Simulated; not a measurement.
# CH6AlNS: one molecule under many settings, part 2 of 2

Gaussian basis; the settings change from run to run. The steps go on from the part before.

## 6. revPBE0/cc-pVTZ

Set apart from the defaults: a point charge of -1.00 e beside it, high accuracy, the search for lower states set to full.

Contents of in.yaml:

```yaml
crystal:
  periodic: [false, false, false]
  atoms:
    - {symbol: C, position_ang: [-0.906994, 1.038946, 0.087443]}
    - {symbol: N, position_ang: [0.247205, 0.419574, 0.698496]}
    - {symbol: Al, position_ang: [1.180954, -1.007911, 0.243002]}
    - {symbol: S, position_ang: [0.667949, -2.182696, -1.531416]}
    - {symbol: H, position_ang: [-0.704613, 2.064253, -0.243822]}
    - {symbol: H, position_ang: [-1.769770, 1.069575, 0.763023]}
    - {symbol: H, position_ang: [-1.215387, 0.474352, -0.795523]}
    - {symbol: H, position_ang: [0.544365, 0.917131, 1.525685]}
    - {symbol: H, position_ang: [2.407520, -1.445776, 1.130415]}
    - {symbol: H, position_ang: [-0.368128, -1.398449, -1.874302]}
basis:
  gaussian: {orbitals: cc-pVTZ, point_charges: [{charge: -1.00, position_ang: [5.164, -0.578, 0.759]}]}
hamiltonian: {xc: {name: revPBE0}}
accuracy: high
scf: {lower_state_search: full}
```

Launch:

```sh
$ dft run in.yaml --threads 2 --pin off --events-out ev --progress --plain --max-ram 4352MiB
```

What it wrote:

```text
Functional definition: revPBE0
  name "revPBE0"
  cite "Zhang & Yang, Phys. Rev. Lett. 80, 890 (1998) doi:10.1103/PhysRevLett.80.890"
  cite "Adamo & Barone, J. Chem. Phys. 110, 6158 (1999) doi:10.1063/1.478522"
  cite "Perdew, Burke & Ernzerhof, Phys. Rev. Lett. 77, 3865 (1996) doi:10.1103/PhysRevLett.77.3865"
  parameter a = 0.25
  parameter kappa = 1.245
  parameter beta = 0.06672455060314922
  exchange = (1 - a)*pbe_x(kappa = kappa, mu = beta*pi^2/3) + a*exact_x
  correlation = pbe_c(beta = beta)
3794 factors; integrals over basis functions are off by at most 5.2e-9 eV
mean field evaluation 1: about -20048.7308 eV, gradient 6.0e1 eV
mean field evaluation 2: about -20048.8713 eV, gradient 6.0e1 eV
mean field evaluation 4: about -20056.0590 eV, gradient 1.4e1 eV
mean field evaluation 8: about -20056.5257 eV, gradient 9.5e-1 eV
mean field evaluation 16: about -20056.5278 eV, gradient 2.8e-4 eV
mean field -20056.52778344 eV, -737.0638012388 hartree, gradient 2.1e-8 eV, S^2 0.000000; 0 other end points of the search recorded, 0 dependent functions left out
reference -20056.52778728 eV, -737.0638013798 hartree; 24, 24 occupied and 188, 188 virtual orbitals, 3794 factors
Total energy: -20056.52778728 eV, -737.0638013798 hartree
```

It took 39 s on 2 threads of Arm Neoverse N1, shared host; peak memory 1.3 GiB.

## 7. MP2/6-31++G**

Options: unrestricted orbitals, a grid of angular degree 11.

Edit in.yaml of step 6 so:

```diff
@@ -14,5 +14,5 @@
 basis:
-  gaussian: {orbitals: cc-pVTZ, point_charges: [{charge: -1.00, position_ang: [5.164, -0.578, 0.759]}]}
-hamiltonian: {xc: {name: revPBE0}}
-accuracy: high
-scf: {lower_state_search: full}
+  gaussian: {orbitals: "6-31++G**", final_grid: {core_spheres: 5, valence_spheres: 4, degree: 11}}
+magnetization: {spin_polarized: true, initial_magnetization: 0}
+hamiltonian: {xc: {name: HF}}
+correlation: {method: mp2}
```

Same command.

What it wrote:

```text
Functional definition: HF
  name "HF"
  cite "Fock, Z. Phys. 61, 126 (1930) doi:10.1007/BF01340294"
  parent pbe
  exchange = exact_x
  correlation = 0
1061 factors; integrals over basis functions are off by at most 1.0e-3 eV
mean field evaluation 1: about -20004.4905 eV, gradient 2.9e1 eV
mean field evaluation 2: about -20004.5506 eV, gradient 2.9e1 eV
mean field evaluation 4: about -20008.6687 eV, gradient 2.7e0 eV
mean field evaluation 8: about -20008.7314 eV, gradient 1.5e-1 eV
mean field -20008.73164732 eV, -735.3073256334 hartree, gradient 9.3e-7 eV, S^2 0.000000; 0 other end points of the search recorded, 0 dependent functions left out
12 core orbitals not correlated: weight in the atoms' cores, before any rotation towards them, 1.000 or more for the frozen orbitals, at most 0.000 for the correlated occupied ones
reference -20008.73164732 eV, -735.3073256334 hartree; 12, 12 occupied and 96, 96 virtual orbitals, 1061 factors
second order -13.92683819 eV of doubles, -0.00000000 eV of singles
Total energy: -20022.65848550 eV, -735.8191274969 hartree
```

It took 2.8 s on 2 threads of Arm Neoverse N1, shared host.

⟨S²⟩ 0.000.

## 8. RPBE/aug-cc-pVDZ

Options: charge +1, multiplicity 2, coordinates scaled by 0.96, a grid of angular degree 23.

Contents of in.yaml:

```yaml
crystal:
  periodic: [false, false, false]
  atoms:
    - {symbol: C, position_ang: [-0.870715, 0.997388, 0.083945]}
    - {symbol: N, position_ang: [0.237317, 0.402791, 0.670556]}
    - {symbol: Al, position_ang: [1.133716, -0.967594, 0.233282]}
    - {symbol: S, position_ang: [0.641231, -2.095388, -1.470159]}
    - {symbol: H, position_ang: [-0.676429, 1.981683, -0.234069]}
    - {symbol: H, position_ang: [-1.698979, 1.026792, 0.732502]}
    - {symbol: H, position_ang: [-1.166771, 0.455378, -0.763702]}
    - {symbol: H, position_ang: [0.522590, 0.880446, 1.464658]}
    - {symbol: H, position_ang: [2.311219, -1.387945, 1.085198]}
    - {symbol: H, position_ang: [-0.353403, -1.342511, -1.799330]}
basis:
  gaussian: {orbitals: aug-cc-pVDZ, final_grid: {core_spheres: 8, valence_spheres: 7, degree: 23}}
total_charge: 1
magnetization: {spin_polarized: true, initial_magnetization: 1}
hamiltonian: {xc: {name: RPBE}}
output: {forces: true}
```

Same command.

What it wrote:

```text
Functional definition: RPBE
  name "RPBE"
  cite "Hammer, Hansen & Nørskov, Phys. Rev. B 59, 7413 (1999) doi:10.1103/PhysRevB.59.7413"
  cite "Perdew, Burke & Ernzerhof, Phys. Rev. Lett. 77, 3865 (1996) doi:10.1103/PhysRevLett.77.3865"
  parameter kappa = 0.804
  parameter beta = 0.06672455060314922
  exchange = rpbe_x(kappa = kappa, mu = beta*pi^2/3)
  correlation = pbe_c(beta = beta)
1518 factors; their error is unknown
mean field evaluation 1: about -20022.2320 eV, gradient 7.3e1 eV
mean field evaluation 2: about -19781.7892 eV, gradient 1.6e2 eV
mean field evaluation 4: about -20040.0472 eV, gradient 3.5e1 eV
mean field evaluation 8: about -20048.3843 eV, gradient 7.5e-1 eV
mean field evaluation 16: about -20048.3488 eV, gradient 7.6e-3 eV
mean field evaluation 32: about -20047.8012 eV, gradient 4.2e-3 eV
mean field -20048.34882087 eV, -736.7632299082 hartree, gradient 7.7e-5 eV, S^2 0.755225; 2 other end points of the search recorded, 0 dependent functions left out
the calculation of the forces begins
reference -20048.34890107 eV, -736.7632328555 hartree; 24, 23 occupied and 130, 131 virtual orbitals, 1518 factors
Total energy: -20048.34890107 eV, -736.7632328555 hartree
Atom 0 at    -0.870715     0.997388     0.083945 Å, force    -0.071725    -0.531692    -0.560685 eV/Å
Atom 1 at     0.237317     0.402791     0.670556 Å, force    -1.744739     1.616129    -0.245881 eV/Å
Atom 2 at     1.133716    -0.967594     0.233282 Å, force     2.887555    -2.800250     0.271044 eV/Å
Atom 3 at     0.641231    -2.095388    -1.470159 Å, force     1.144648    -2.453391    -1.256264 eV/Å
Atom 4 at    -0.676429     1.981683    -0.234069 Å, force     0.388683     2.274571    -0.409264 eV/Å
Atom 5 at    -1.698979     1.026792     0.732502 Å, force    -1.706885     0.322364     1.567388 eV/Å
Atom 6 at    -1.166771     0.455378    -0.763702 Å, force    -0.677870    -1.023303    -1.737753 eV/Å
Atom 7 at     0.522590     0.880446     1.464658 Å, force     0.921490     1.527522     2.547145 eV/Å
Atom 8 at     2.311219    -1.387945     1.085198 Å, force     0.789383    -0.216714     0.639866 eV/Å
Atom 9 at    -0.353403    -1.342511    -1.799330 Å, force    -1.930540     1.284764    -0.815597 eV/Å
Dipole moment:    -0.363557     0.637886     0.257806 e Å
```

Run time: 14 s. Hardware: 2 threads of Arm Neoverse N1, shared host.

Largest force 4.031 eV/Å, ⟨S²⟩ 0.755.

## 9. RPBE/def2-mTZVPP

This run has D4 dispersion, the search for lower states set to off.

Contents of in.yaml:

```yaml
crystal:
  periodic: [false, false, false]
  atoms:
    - {symbol: C, position_ang: [-0.906994, 1.038946, 0.087443]}
    - {symbol: N, position_ang: [0.247205, 0.419574, 0.698496]}
    - {symbol: Al, position_ang: [1.180954, -1.007911, 0.243002]}
    - {symbol: S, position_ang: [0.667949, -2.182696, -1.531416]}
    - {symbol: H, position_ang: [-0.704613, 2.064253, -0.243822]}
    - {symbol: H, position_ang: [-1.769770, 1.069575, 0.763023]}
    - {symbol: H, position_ang: [-1.215387, 0.474352, -0.795523]}
    - {symbol: H, position_ang: [0.544365, 0.917131, 1.525685]}
    - {symbol: H, position_ang: [2.407520, -1.445776, 1.130415]}
    - {symbol: H, position_ang: [-0.368128, -1.398449, -1.874302]}
basis:
  gaussian: {orbitals: def2-mTZVPP}
hamiltonian: {xc: {name: RPBE}, dispersion: d4}
scf: {lower_state_search: off}
output: {forces: true}
```

The command is unchanged.

What it wrote:

```text
Functional definition: RPBE
  name "RPBE"
  cite "Hammer, Hansen & Nørskov, Phys. Rev. B 59, 7413 (1999) doi:10.1103/PhysRevB.59.7413"
  cite "Perdew, Burke & Ernzerhof, Phys. Rev. Lett. 77, 3865 (1996) doi:10.1103/PhysRevLett.77.3865"
  parameter kappa = 0.804
  parameter beta = 0.06672455060314922
  exchange = rpbe_x(kappa = kappa, mu = beta*pi^2/3)
  correlation = pbe_c(beta = beta)
these checks for a lower state are left out or cut short: stability, starts, cluster_reference, orbital_swaps, neighbouring_geometries, increment
1165 factors; their error is unknown
mean field evaluation 1: about -20046.7645 eV, gradient 7.4e1 eV
mean field evaluation 2: about -19987.8166 eV, gradient 1.5e2 eV
mean field evaluation 4: about -20058.0227 eV, gradient 1.6e1 eV
mean field evaluation 8: about -20058.6467 eV, gradient 2.8e-1 eV
mean field evaluation 16: about -20058.6099 eV, gradient 4.0e-4 eV
mean field -20058.60986246 eV, -737.1403162312 hartree, gradient 3.7e-6 eV, S^2 0.000000; 0 other end points of the search recorded, 0 dependent functions left out
the calculation of the forces begins
reference -20058.60990395 eV, -737.1403177559 hartree; 24, 24 occupied and 98, 98 virtual orbitals, 1165 factors
Total energy: -20059.28211667 eV, -737.1650211179 hartree
Atom 0 at    -0.906994     1.038946     0.087443 Å, force    -0.226694     0.103567    -0.139010 eV/Å
Atom 1 at     0.247205     0.419574     0.698496 Å, force     0.046755     0.026319     0.080573 eV/Å
Atom 2 at     1.180954    -1.007911     0.243002 Å, force     0.314342    -0.262367     0.071452 eV/Å
Atom 3 at     0.667949    -2.182696    -1.531416 Å, force     0.191303    -0.407204    -0.205669 eV/Å
Atom 4 at    -0.704613     2.064253    -0.243822 Å, force     0.046605     0.286556    -0.092143 eV/Å
Atom 5 at    -1.769770     1.069575     0.763023 Å, force    -0.243494     0.014824     0.181801 eV/Å
Atom 6 at    -1.215387     0.474352    -0.795523 Å, force    -0.082502    -0.140385    -0.227648 eV/Å
Atom 7 at     0.544365     0.917131     1.525685 Å, force     0.126331     0.211958     0.352016 eV/Å
Atom 8 at     2.407520    -1.445776     1.130415 Å, force     0.123944    -0.046635     0.086872 eV/Å
Atom 9 at    -0.368128    -1.398449    -1.874302 Å, force    -0.296590     0.213367    -0.108244 eV/Å
Dipole moment:    -0.234098     0.416282     0.171745 e Å
Checks for a lower state left out: stability, starts, cluster_reference, orbital_swaps, neighbouring_geometries, increment
```

Wall time 2.5 s (2 threads of Arm Neoverse N1, shared host).

Largest force 0.495 eV/Å, dipole 2.44 D.

## 10. All runs side by side

```
           level  charge  multiplicity               geometry  functions  energy (eV)   time
     HF/def2-SVP       0             1                 scaled         94   -19999.892  0.9 s
    wB97X/6-31G*       0             1                relaxed         80   -20056.981    8 s
       PBE/6-31G       0             1                 shaken         56   -20077.980  1.6 s
      BLYP/6-31G       0             1  relaxed, point charge         56   -20054.958    7 s
 revPBE0/cc-pVTZ       0             1  relaxed, point charge        212   -20056.528   39 s
   MP2/6-31++G**       0             1                relaxed        120   -20022.658  2.8 s
RPBE/aug-cc-pVDZ       1             2                 scaled        154   -20048.349   14 s
RPBE/def2-mTZVPP       0             1                relaxed        122   -20059.282  2.5 s
```

## 11. Results

The summary covers parts 1 to 2.

| quantity | value |
| --- | --- |
| runs | 8 |
| quickest | HF/def2-SVP, 0.9 s |
| slowest | revPBE0/cc-pVTZ, 39 s |
| spread of total energies, same state and geometry | 36.6 eV |
| dipole, same state and geometry | 2.44 to 2.90 D |

In words: revPBE0/cc-pVTZ took 43 times as long as HF/def2-SVP. The jobs differ in tasks and options as well as level. Total energies at one charge and spin differ by 37 eV between levels, so only differences within one level mean anything. At the PBE0-D4/def2-TZVP geometry and in the same state, runs without warnings or point charges leave forces up to 0.49 eV/Å (RPBE/def2-mTZVPP).
